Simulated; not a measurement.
# ZrHg3: which structure is lowest, part 3 of 4

Which of 2 starting structures gives the lowest energy for ZrHg3? Each is relaxed alike.

DFT PBE, scalar-relativistic, plane waves, PAW. The steps go on from the part before.

**8. Relaxing cell and atoms (candidate B)**

The input, input.yaml:

```yaml
crystal:
  lattice:
    - [6.3899031096, 0.0, 0.0]
    - [-3.1949515548, 5.5338184206, 0.0]
    - [0.0, 0.0, 4.83839482]
  atoms:
    - { symbol: Zr, position: [0.66666667, 0.33333333, 0.25] }
    - { symbol: Zr, position: [0.33333333, 0.66666667, 0.75] }
    - { symbol: Hg, position: [0.33758094, 0.16879047, 0.75] }
    - { symbol: Hg, position: [0.83120953, 0.16879047, 0.75] }
    - { symbol: Hg, position: [0.83120953, 0.66241906, 0.75] }
    - { symbol: Hg, position: [0.66241906, 0.83120953, 0.25] }
    - { symbol: Hg, position: [0.16879047, 0.83120953, 0.25] }
    - { symbol: Hg, position: [0.16879047, 0.33758094, 0.25] }
basis:
  ecutwfc: 420
kpoints:
  mp_grid: { grid: [6, 6, 8] }
hamiltonian:
  xc: pbe
scf:
  occupations: { method: gaussian, width: 0.1 }
output:
  forces: true
  stress: true
  eigenvalues: true
relax:
  adjacent_minimum: "off"
  f_tol: 0.01
  max_steps: 80
  cell: { stress_tol: 0.05 }
```

Command:

```
$ dft run input.yaml --threads 1 --pin off --max-ram 2560MiB --backend cpu --events-out ev --progress --plain --runs-dir out
```

Output:

```text
Warning: RAYON_NUM_THREADS=1 ignored (pool sized by the plan → 1); use --threads N
Engine: dft, x86_64-unknown-linux-gnu
Pseudopotentials: kind: paw
Pseudopotential: Zr, paw, valence charge 12, recommended cutoff 420 eV (normal), Zr.paw
Pseudopotential: Hg, paw, valence charge 20, recommended cutoff 420 eV (normal), Hg.paw
Functional definition: PBE
  parameter kappa = 0.804
  parameter beta = 0.06672455060314922
  exchange = pbe_x(kappa = kappa, mu = beta*pi^2/3)
  correlation = pbe_c(beta = beta)
Crystal: 8 atoms, lattice volume = 171.088 Å³
Basis set: ecut = 420 eV, 3401 PW (Γ), exchange–correlation on 90×90×72 points (8 copies of the dense FFT grid, shifted against one another)
Bands: 87, of which v1, the nominal top of the filled ones, is band 72 counted from 1 (71 counted from 0)
Symmetry: 24 space group operations
Space group: P63/mmc (ITA 194), of the structure as read, at distance tolerance 5.6e-5 Å
k-points: 35 of 288
Non-local potential: Zr, projectors of the file, l = 0: 3, l = 1: 2, l = 2: 2, l = 3: 2
Non-local potential: Hg, projectors of the file, l = 0: 3, l = 1: 2, l = 2: 2, l = 3: 1
PAW form: soft (Blöchl's): semilocal exchange-correlation on the pseudo side does not see the compensation charge
PAW one-centre angular grid: Zr, 590 points (default); XC on 64 Gauss nodes
PAW one-centre angular grid: Hg, 590 points (default); XC on 64 Gauss nodes
Initial density: superposition of atomic densities (neutral atoms: chi_scale 0, normalization atom), corrected by the library's trained network
Initial wavefunctions: pseudopotential atomic-orbital guess
Functional: x = pbe(κ = 0.804, μ = 0.2195149727645171), c = pbe(β = 0.06672455060314922)
SCF iter   1: F=—  HF=-91248.878157 eV  |F-HF|=—  |Δ(HF+E_count)|=         —  Δρ=2.80e-3  dr2=1.49e-2  ethr=1.77e-3  ⟨swp⟩=5.5  Hψ=9785  notcnv=0  defer=33
preconditioner: auto → Kerker (q_TF=auto, 2.651 Å⁻¹)  [metal: Δε(μ)=0.062 eV  Ē_g=9.334 eV  σ=0.100 eV  W_gap=0.33  n_scr=58 (ndim 8)  ℏωp=25.4 eV  f_vac=0.000  D(μ)=3.27/eV (n_scr^D=20)]
SCF iter   2: F=—  HF=-91248.881523 eV  |F-HF|=—  |Δ(HF+E_count)|=   3.37e-3  Δρ=1.73e-3  dr2=6.66e-3  ethr=1.03e-5  ⟨swp⟩=2.7  Hψ=4789  notcnv=0  defer=38
SCF iter   3: F=—  HF=-91248.881363 eV  |F-HF|=—  |Δ(HF+E_count)|=   1.61e-4  Δρ=2.52e-4  dr2=9.72e-5  ethr=4.62e-6  ⟨swp⟩=2.0  Hψ=3538  notcnv=0  defer=38
SCF iter   4: F=—  HF=-91248.881240 eV  |F-HF|=—  |Δ(HF+E_count)|=   1.23e-4  Δρ=7.55e-5  dr2=2.33e-5  ethr=6.75e-8  ⟨swp⟩=2.1  Hψ=4480  notcnv=0  defer=38
SCF iter   5: F=—  HF=-91248.881237 eV  |F-HF|=—  |Δ(HF+E_count)|=   3.35e-6  Δρ=2.52e-5  dr2=2.33e-6  ethr=1.62e-8  ⟨swp⟩=2.1  Hψ=3222  notcnv=0  defer=38
SCF iter   6: F=—  HF=-91248.881237 eV  |F-HF|=—  |Δ(HF+E_count)|=   2.28e-7  Δρ=7.43e-6  dr2=1.35e-7  ethr=1.61e-9  ⟨swp⟩=2.1  Hψ=4158  notcnv=0  defer=38
SCF iter   7: F=-91248.881237 eV  HF=-91248.881237 eV  |F-HF|=3.93e-9  |Δ(HF+E_count)|=   2.98e-9  Δρ=2.11e-6  dr2=1.21e-8  ethr=6.94e-11  ⟨swp⟩=8.1  Hψ=10737  notcnv=0
SCF 1 converged in 7 iterations: F = -91248.881237 eV  dr2 = 1.21e-8
relax step   1: F+E_penalty+E_count = -91248.88123664 eV  Δ(F+E_penalty+E_count) = +0.000e0 eV  max|allowed force component| = 1.811e-2 eV/Å  Δτ_max = 0.0000 Å  P = +1.760 GPa  Ω = 171.088 Å³  (7 SCF iters, dr2 threshold 1.00e-7 eV, accepted)
Crystal: 8 atoms, lattice volume = 178.810 Å³
Basis set: ecut = 420 eV, 3521 PW (Γ), exchange–correlation on 90×90×72 points (8 copies of the dense FFT grid, shifted against one another)
Initial density: handed on by an earlier stage of this run
Initial wavefunctions: those handed on with the density
iter 1 solved again at ethr=1.63e-4 eV; its pass at ethr=3.10e-3 eV (dr2=2.35e-1 eV) is discarded
SCF iter   1: F=—  HF=-91248.917338 eV  |F-HF|=—  |Δ(HF+E_count)|=         —  Δρ=5.96e-3  dr2=2.36e-1  ethr=1.63e-4  ⟨swp⟩=1.8  Hψ=13765  notcnv=0
preconditioner: auto → Kerker (q_TF=auto, 2.632 Å⁻¹)  [metal: Δε(μ)=0.088 eV  Ē_g=9.156 eV  σ=0.100 eV  W_gap=0.45  n_scr=58 (ndim 8)  ℏωp=24.8 eV  f_vac=0.000  D(μ)=3.52/eV (n_scr^D=20)]
SCF iter   2: F=—  HF=-91248.888311 eV  |F-HF|=—  |Δ(HF+E_count)|=   2.90e-2  Δρ=3.39e-3  dr2=8.99e-2  ethr=1.63e-4  ⟨swp⟩=1.1  Hψ=3050  notcnv=0
SCF iter   3: F=—  HF=-91248.871584 eV  |F-HF|=—  |Δ(HF+E_count)|=   1.67e-2  Δρ=6.59e-4  dr2=2.01e-3  ethr=6.24e-5  ⟨swp⟩=2.0  Hψ=3252  notcnv=0
SCF iter   4: F=—  HF=-91248.871425 eV  |F-HF|=—  |Δ(HF+E_count)|=   1.59e-4  Δρ=2.15e-4  dr2=1.83e-4  ethr=1.40e-6  ⟨swp⟩=2.2  Hψ=4669  notcnv=0  defer=1
SCF iter   5: F=—  HF=-91248.871289 eV  |F-HF|=—  |Δ(HF+E_count)|=   1.36e-4  Δρ=8.85e-5  dr2=3.04e-5  ethr=1.27e-7  ⟨swp⟩=2.0  Hψ=4203  notcnv=0  defer=1
SCF iter   6: F=—  HF=-91248.871286 eV  |F-HF|=—  |Δ(HF+E_count)|=   2.84e-6  Δρ=2.41e-5  dr2=2.08e-6  ethr=2.11e-8  ⟨swp⟩=2.1  Hψ=4263  notcnv=0  defer=1
SCF iter   7: F=-91248.871286 eV  HF=-91248.871286 eV  |F-HF|=1.09e-8  |Δ(HF+E_count)|=   1.97e-8  Δρ=5.07e-6  dr2=4.13e-8  ethr=5.56e-10  ⟨swp⟩=7.1  Hψ=11350  notcnv=0
SCF 2 converged in 7 iterations: F = -91248.871286 eV  dr2 = 4.13e-8
relax step   2: F+E_penalty+E_count = -91248.87128594 eV  Δ(F+E_penalty+E_count) = +9.951e-3 eV  max|allowed force component| = 2.193e-2 eV/Å  Δτ_max = 0.0063 Å  P = -1.933 GPa  Ω = 178.810 Å³  energy of the carried Pulay correction = -2.248e-3 eV  (7 SCF iters, dr2 threshold 8.00e-7 eV, rejected (line search))
Crystal: 8 atoms, lattice volume = 174.511 Å³
Basis set: ecut = 420 eV, 3449 PW (Γ), exchange–correlation on 90×90×72 points (8 copies of the dense FFT grid, shifted against one another)
iter 1 solved again at ethr=4.52e-5 eV; its pass at ethr=3.10e-3 eV (dr2=6.51e-2 eV) is discarded
SCF iter   1: F=—  HF=-91248.911842 eV  |F-HF|=—  |Δ(HF+E_count)|=         —  Δρ=3.23e-3  dr2=6.50e-2  ethr=4.52e-5  ⟨swp⟩=1.0  Hψ=11996  notcnv=0
preconditioner: auto → Kerker (q_TF=auto, 2.642 Å⁻¹)  [metal: Δε(μ)=0.056 eV  Ē_g=9.108 eV  σ=0.100 eV  W_gap=0.29  n_scr=58 (ndim 8)  ℏωp=25.1 eV  f_vac=0.000  D(μ)=3.43/eV (n_scr^D=20)]
SCF iter   2: F=—  HF=-91248.903839 eV  |F-HF|=—  |Δ(HF+E_count)|=   8.00e-3  Δρ=1.84e-3  dr2=2.46e-2  ethr=4.51e-5  ⟨swp⟩=1.1  Hψ=3049  notcnv=0
SCF iter   3: F=—  HF=-91248.899238 eV  |F-HF|=—  |Δ(HF+E_count)|=   4.60e-3  Δρ=3.54e-4  dr2=5.94e-4  ethr=1.71e-5  ⟨swp⟩=2.0  Hψ=3241  notcnv=0
SCF iter   4: F=—  HF=-91248.899165 eV  |F-HF|=—  |Δ(HF+E_count)|=   7.28e-5  Δρ=1.09e-4  dr2=4.28e-5  ethr=4.13e-7  ⟨swp⟩=2.2  Hψ=4287  notcnv=0
SCF iter   5: F=—  HF=-91248.899151 eV  |F-HF|=—  |Δ(HF+E_count)|=   1.44e-5  Δρ=4.49e-5  dr2=7.40e-6  ethr=2.97e-8  ⟨swp⟩=2.1  Hψ=4297  notcnv=0
SCF iter   6: F=—  HF=-91248.899063 eV  |F-HF|=—  |Δ(HF+E_count)|=   8.74e-5  Δρ=1.21e-5  dr2=4.65e-7  ethr=5.14e-9  ⟨swp⟩=2.0  Hψ=4382  notcnv=0
SCF iter   7: F=—  HF=-91248.899063 eV  |F-HF|=—  |Δ(HF+E_count)|=   8.13e-9  Δρ=2.58e-6  dr2=1.23e-8  ethr=3.23e-10  ⟨swp⟩=2.0  Hψ=4436  notcnv=0
SCF iter   8: F=—  HF=-91248.899063 eV  |F-HF|=—  |Δ(HF+E_count)|=   2.75e-9  Δρ=5.09e-7  dr2=3.80e-10  ethr=8.54e-12  ⟨swp⟩=2.0  Hψ=4702  notcnv=0
SCF iter   9: F=-91248.899063 eV  HF=-91248.899063 eV  |F-HF|=5.82e-11  |Δ(HF+E_count)|=  2.04e-10  Δρ=1.11e-7  dr2=2.33e-11  ethr=1.00e-12  ⟨swp⟩=4.0  Hψ=9670  notcnv=0
SCF 3 converged in 9 iterations: F = -91248.899063 eV  dr2 = 2.33e-11
relax step   3: F+E_penalty+E_count = -91248.89906308 eV  Δ(F+E_penalty+E_count) = -1.783e-2 eV  max|allowed force component| = 2.847e-3 eV/Å  Δτ_max = 0.0047 Å  P = -0.002 GPa  Ω = 174.511 Å³  energy of the carried Pulay correction = -1.009e-3 eV  (9 SCF iters, accepted)
Initial wavefunctions: pseudopotential atomic-orbital guess (no wavefunctions were taken with the density)
iter 1 solved again at ethr=1.77e-8 eV; its pass at ethr=3.10e-3 eV (dr2=2.55e-5 eV) is discarded
SCF iter   1: F=—  HF=-91248.899332 eV  |F-HF|=—  |Δ(HF+E_count)|=         —  Δρ=3.22e-4  dr2=4.37e-6  ethr=1.77e-8  ⟨swp⟩=3.1  Hψ=17650  notcnv=0
preconditioner: auto → Kerker (q_TF=auto, 2.642 Å⁻¹)  [metal: Δε(μ)=0.066 eV  Ē_g=9.177 eV  σ=0.100 eV  W_gap=0.35  n_scr=58 (ndim 8)  ℏωp=25.1 eV  f_vac=0.000  D(μ)=3.44/eV (n_scr^D=20)]
SCF iter   2: F=—  HF=-91248.899859 eV  |F-HF|=—  |Δ(HF+E_count)|=   5.27e-4  Δρ=1.64e-4  dr2=1.12e-6  ethr=3.04e-9  ⟨swp⟩=1.1  Hψ=3048  notcnv=0
SCF iter   3: F=—  HF=-91248.900066 eV  |F-HF|=—  |Δ(HF+E_count)|=   2.08e-4  Δρ=2.90e-6  dr2=1.73e-9  ethr=7.78e-10  ⟨swp⟩=2.1  Hψ=3844  notcnv=0
SCF iter   4: F=—  HF=-91248.900066 eV  |F-HF|=—  |Δ(HF+E_count)|=   4.40e-8  Δρ=4.91e-7  dr2=1.25e-10  ethr=1.20e-12  ⟨swp⟩=2.0  Hψ=5570  notcnv=0
iter 5 did not close the SCF: its close was put off for the readings that it lacked (scf_convergence_deferred on its scf_iter line)
SCF iter   5: F=-91248.900066 eV  HF=-91248.900066 eV  |F-HF|=0.00e0  |Δ(HF+E_count)|=  7.28e-10  Δρ=4.92e-8  dr2=4.35e-12  ethr=1.00e-12  ⟨swp⟩=1.0  Hψ=3045  notcnv=0
iter 6 did not close the SCF: its close was put off for the readings that it lacked (scf_convergence_deferred on its scf_iter line)
SCF iter   6: F=-91248.900066 eV  HF=-91248.900066 eV  |F-HF|=0.00e0  |Δ(HF+E_count)|=    0.00e0  Δρ=1.50e-8  dr2=5.90e-13  ethr=1.00e-12  ⟨swp⟩=1.0  Hψ=3045  notcnv=0
iter 7 did not close the SCF: its close was put off for the readings that it lacked (scf_convergence_deferred on its scf_iter line)
SCF iter   7: F=-91248.900066 eV  HF=-91248.900066 eV  |F-HF|=0.00e0  |Δ(HF+E_count)|=  1.46e-11  Δρ=2.82e-9  dr2=1.83e-14  ethr=1.00e-12  ⟨swp⟩=1.0  Hψ=3045  notcnv=0
iter 8 did not close the SCF: its close was put off for the readings that it lacked (scf_convergence_deferred on its scf_iter line)
SCF iter   8: F=-91248.900066 eV  HF=-91248.900066 eV  |F-HF|=2.91e-11  |Δ(HF+E_count)|=    0.00e0  Δρ=9.90e-10  dr2=3.96e-15  ethr=1.00e-12  ⟨swp⟩=1.0  Hψ=3045  notcnv=0
SCF iter   9: F=-91248.900066 eV  HF=-91248.900066 eV  |F-HF|=0.00e0  |Δ(HF+E_count)|=  2.91e-11  Δρ=2.56e-10  dr2=2.84e-16  ethr=1.00e-12  ⟨swp⟩=1.0  Hψ=6230  notcnv=0
SCF 4 converged in 9 iterations: F = -91248.900066 eV  dr2 = 2.84e-16
relax step   4: F+E_penalty+E_count = -91248.90006626 eV  Δ(F+E_penalty+E_count) = -1.003e-3 eV  max|allowed force component| = 2.874e-3 eV/Å  Δτ_max = 0.0000 Å  P = -0.004 GPa  Ω = 174.511 Å³  stress off target by 2.49e-2 GPa  SCF on the basis re-selected at this cell (its energy is not comparable with the rows above)  (9 SCF iters)
basis re-selected at this cell: Δ(F+E_penalty+E_count) = -1.003e-3 eV, ΔP = -0.003 GPa vs the last step (what re-selecting the basis moved, of the pressure what is left beyond the Pulay correction that the steps carried, after the strain that the cell walked since its last selection, with what the two solves' SCF thresholds leave and, on support functions, any second-order correction that the steps lacked; it is no measure of the basis error at this ecutwfc). This SCF's stress stands 2.49e-2 GPa from its target on what of the cell is left free (relax.cell.stress_tol is 5.00e-2 GPa) and its largest allowed force component is 2.87e-3 eV/Å (relax.f_tol is 1.00e-2 eV/Å): within both
SCF converged after 9 iterations
Free energy (F): -91248.900066 eV
Harris-Foulkes:  -91248.900066 eV  (|F-HF|=0.00e0)
Internal energy: -91248.882854 eV  (E = F + TS)
E sigma→0 (E₀):  -91248.891460 eV
Entropy (-TS):   -0.017212 eV (-2.151 meV/atom)
Fermi energy:    16.486334 eV
--- Per-component energies (eV) ---
  E_band       = -2345.084227
  E_kinetic    = 4285.595727
  E_local      = -16064.560538  (includes V_loc(G=0)·N_el)
  E_nonlocal   = 584.210108
  E_hartree    = 6805.020145
  E_xc         = -1650.414244
  E_vxc        = -1962.246681  (∫ρ·V_xc dr)
  E_paw        = -65567.466936  (= ΣΔE_a)
  E_vpaw       = -2798.128725  (= ΣTr[D̂ρ^β])
  E_aug_tail   = 0.005592  (compensation charges beyond the density's cutoff)
  E_ewald      = -19641.272708
  E_smearing   = -0.017212  (= −TS)
  E_closure    = -0.000000  (closes the sum)
  Σ components = -91248.900066   (vs F -91248.900066, Δ=0.00e0)
--- Forces (eV/Å), atoms counted from 1 ---
  atom   1  Zr    -0.00000000    -0.00000000     0.00000000
  atom   2  Zr     0.00000000     0.00000000     0.00000000
  atom   3  Hg     0.00248883     0.00143693    -0.00000000
  atom   4  Hg    -0.00248883     0.00143693    -0.00000000
  atom   5  Hg     0.00000000    -0.00287385     0.00000000
  atom   6  Hg    -0.00248883    -0.00143693     0.00000000
  atom   7  Hg     0.00248883    -0.00143693     0.00000000
  atom   8  Hg     0.00000000     0.00287385    -0.00000000
  max |Σ_I F_I| component: 4.77e-18 eV/Å
--- Stress (GPa, compression-positive) ---
       -0.018798       0.000000       0.000000
        0.000000      -0.018798       0.000000
        0.000000       0.000000       0.024945
  P = ⅓ Tr σ = -0.0042 GPa (-0.042 kbar)
--- Band table (eV; the first three rows and the last of 35) ---
  k-point 0: bands = ["-98.8700", "-98.8690", "-98.8690", "-98.8684", "-98.8682", "-98.8682", "-47.3432", "-47.3309", "-47.3309", "-47.3175", "-47.3109", "-47.3109", "-47.3082", "-47.3029", "-47.2968", "-47.2968", "-47.2898", "-47.2898", "-47.2802", "-47.2802", "-47.2772", "-47.2687", "-47.2687", "-47.2595", "-33.2966", "-33.2951", "-11.3937", "-11.3813", "-11.2745", "-11.2745", "-11.2595", "-11.2595", "7.0691", "8.0731", "8.1000", "8.1558", "8.1558", "8.1945", "8.3422", "8.3422", "8.4180", "8.5074", "8.5074", "8.6899", "8.9030", "8.9030", "9.2315", "9.2315", "9.2995", "9.3284", "9.4324", "9.4324", "9.5220", "9.5220", "9.5603", "9.5603", "9.8239", "9.8239", "9.8864", "9.8864", "10.0959", "10.2612", "10.3821", "12.6534", "12.8153", "12.8153", "13.5348", "13.5348", "13.6799", "15.2855", "16.6784", "16.6784", "16.9776", "16.9776", "17.7591", "18.1972", "18.1972", "18.5358", "18.8395", "18.8395", "19.6432", "20.1104", "20.1104", "20.3536", "20.3536", "22.1256", "22.1958"]
  k-point 1: bands = ["-98.8699", "-98.8690", "-98.8690", "-98.8684", "-98.8682", "-98.8682", "-47.3420", "-47.3307", "-47.3307", "-47.3180", "-47.3127", "-47.3127", "-47.3082", "-47.3036", "-47.2958", "-47.2958", "-47.2898", "-47.2898", "-47.2794", "-47.2794", "-47.2765", "-47.2688", "-47.2688", "-47.2602", "-33.2965", "-33.2952", "-11.3942", "-11.3828", "-11.2738", "-11.2738", "-11.2599", "-11.2599", "7.1914", "8.0808", "8.1103", "8.1293", "8.1903", "8.1903", "8.2057", "8.2057", "8.5500", "8.6371", "8.6371", "8.7405", "8.8611", "8.8611", "9.0866", "9.3088", "9.3088", "9.4257", "9.4264", "9.4264", "9.4672", "9.4672", "9.6018", "9.6018", "9.6087", "9.6087", "10.0820", "10.0854", "10.0854", "10.2574", "10.3219", "12.4268", "12.8750", "12.8750", "13.6163", "13.6163", "13.8761", "14.8906", "16.5369", "16.5369", "16.7110", "16.7110", "18.1155", "18.1155", "18.3165", "18.4604", "18.8387", "18.8387", "19.7128", "19.7875", "19.7875", "20.4546", "20.4546", "22.0915", "22.3244"]
  k-point 2: bands = ["-98.8698", "-98.8689", "-98.8689", "-98.8686", "-98.8683", "-98.8683", "-47.3386", "-47.3301", "-47.3301", "-47.3196", "-47.3169", "-47.3169", "-47.3083", "-47.3053", "-47.2939", "-47.2939", "-47.2899", "-47.2899", "-47.2774", "-47.2774", "-47.2746", "-47.2691", "-47.2691", "-47.2621", "-33.2963", "-33.2952", "-11.3952", "-11.3865", "-11.2717", "-11.2717", "-11.2610", "-11.2610", "7.5270", "7.9944", "8.0958", "8.0958", "8.1639", "8.2224", "8.2853", "8.2853", "8.7047", "8.7047", "8.7074", "8.7074", "8.7279", "8.7980", "8.8881", "9.3456", "9.3456", "9.3744", "9.3744", "9.4387", "9.5237", "9.5237", "9.5477", "9.5477", "9.6688", "9.6688", "9.9784", "10.2109", "10.2109", "10.2243", "10.2468", "11.6603", "13.0653", "13.0653", "13.8130", "13.8130", "14.3911", "14.6884", "16.0779", "16.0779", "16.1620", "16.1620", "17.9985", "17.9985", "18.1826", "18.5496", "18.7604", "18.7604", "19.5617", "19.5617", "19.9950", "20.4638", "20.4638", "20.9351", "22.7739"]
  k-point 34: bands = ["-98.8690", "-98.8690", "-98.8688", "-98.8688", "-98.8686", "-98.8686", "-47.3263", "-47.3263", "-47.3253", "-47.3253", "-47.3248", "-47.3248", "-47.3031", "-47.3031", "-47.2969", "-47.2969", "-47.2905", "-47.2905", "-47.2733", "-47.2733", "-47.2731", "-47.2731", "-47.2685", "-47.2685", "-33.2956", "-33.2956", "-11.3950", "-11.3950", "-11.2679", "-11.2679", "-11.2672", "-11.2672", "8.3571", "8.3571", "8.4674", "8.4674", "8.5033", "8.5033", "8.6054", "8.6054", "8.8567", "8.8567", "8.9443", "8.9443", "9.0349", "9.0349", "9.0756", "9.0756", "9.1294", "9.1294", "9.2360", "9.2360", "9.2548", "9.2548", "9.4138", "9.4138", "9.4869", "9.4869", "9.7810", "9.7810", "10.0880", "10.0880", "11.0008", "11.0008", "11.6584", "11.6584", "11.8278", "11.8278", "15.8744", "15.8744", "15.9501", "15.9501", "16.8439", "16.8439", "17.3716", "17.3716", "17.8559", "17.8559", "18.8261", "18.8261", "19.6320", "19.6320", "21.4800", "21.4800", "22.8472", "22.8472", "23.1903"]
--- Relaxed structure (3 steps of the walk, 2 accepted, 1 SCFs on fresh bases) ---
  F+E_penalty+E_count = -91248.90006626 eV   max|allowed force component| = 2.874e-3 eV/Å   (the final SCF, on the basis selected at the relaxed cell)
  cell:  # Å, volume = 174.5110 Å³
    - [6.429391266879284, 0.0, 0.0]
    - [-3.214695633439642, 5.568016167987275, 6.39937128458811e-35]
    - [0.0, 5.595175432437383e-35, 4.874750826725547]
  atoms:
    - { symbol: Zr, position: [0.6666666666666666, 0.3333333333333333, 0.25] }
    - { symbol: Zr, position: [0.3333333333333333, 0.6666666666666666, 0.7500000000000001] }
    - { symbol: Hg, position: [0.33842351163307594, 0.16921175581653794, 0.7500000000000001] }
    - { symbol: Hg, position: [0.8307882441834622, 0.16921175581653794, 0.7500000000000001] }
    - { symbol: Hg, position: [0.8307882441834622, 0.6615764883669241, 0.7500000000000001] }
    - { symbol: Hg, position: [0.661576488366924, 0.830788244183462, 0.25] }
    - { symbol: Hg, position: [0.16921175581653788, 0.830788244183462, 0.25] }
    - { symbol: Hg, position: [0.16921175581653794, 0.3384235116330759, 0.25] }
```

Wall time 1.9 min (1 thread of Intel Xeon Platinum 8375C at 2.90GHz (Ice Lake), shared host); peak memory 0.75 GiB.

Step by step:

```csv
step,energy from step 1 (eV/cell),largest force component (eV/Å),pressure (GPa),volume (Å³)
1,0.0000,0.0181,1.76,171.09
2,0.0100,0.0219,-1.93,178.81
3,-0.0178,0.0028,0.00,174.51
4,-0.0188,0.0029,0.00,174.51
```

Step 1 is the start. Step 4 repeats the geometry before it on a plane-wave basis chosen anew for that cell, so its energy need not be comparable with the rows above. Step 2 was tried and not accepted.

|  | before | after | change |
| --- | --- | --- | --- |
| a (Å) | 6.390 | 6.429 | +0.6 % |
| b (Å) | 6.390 | 6.429 | +0.6 % |
| c (Å) | 4.838 | 4.875 | +0.8 % |
| volume (Å³/atom) | 21.39 | 21.81 | +2.0 % |
| shortest distance (Å) | 3.028 | 3.046 | +0.6 % |
| space group (0.01 Å) | P6_3/mmc | P6_3/mmc | same |

Forces and stress were held to the start's 24 operations: a distortion of lower symmetry was not tested.

[end of part 3 of 4]
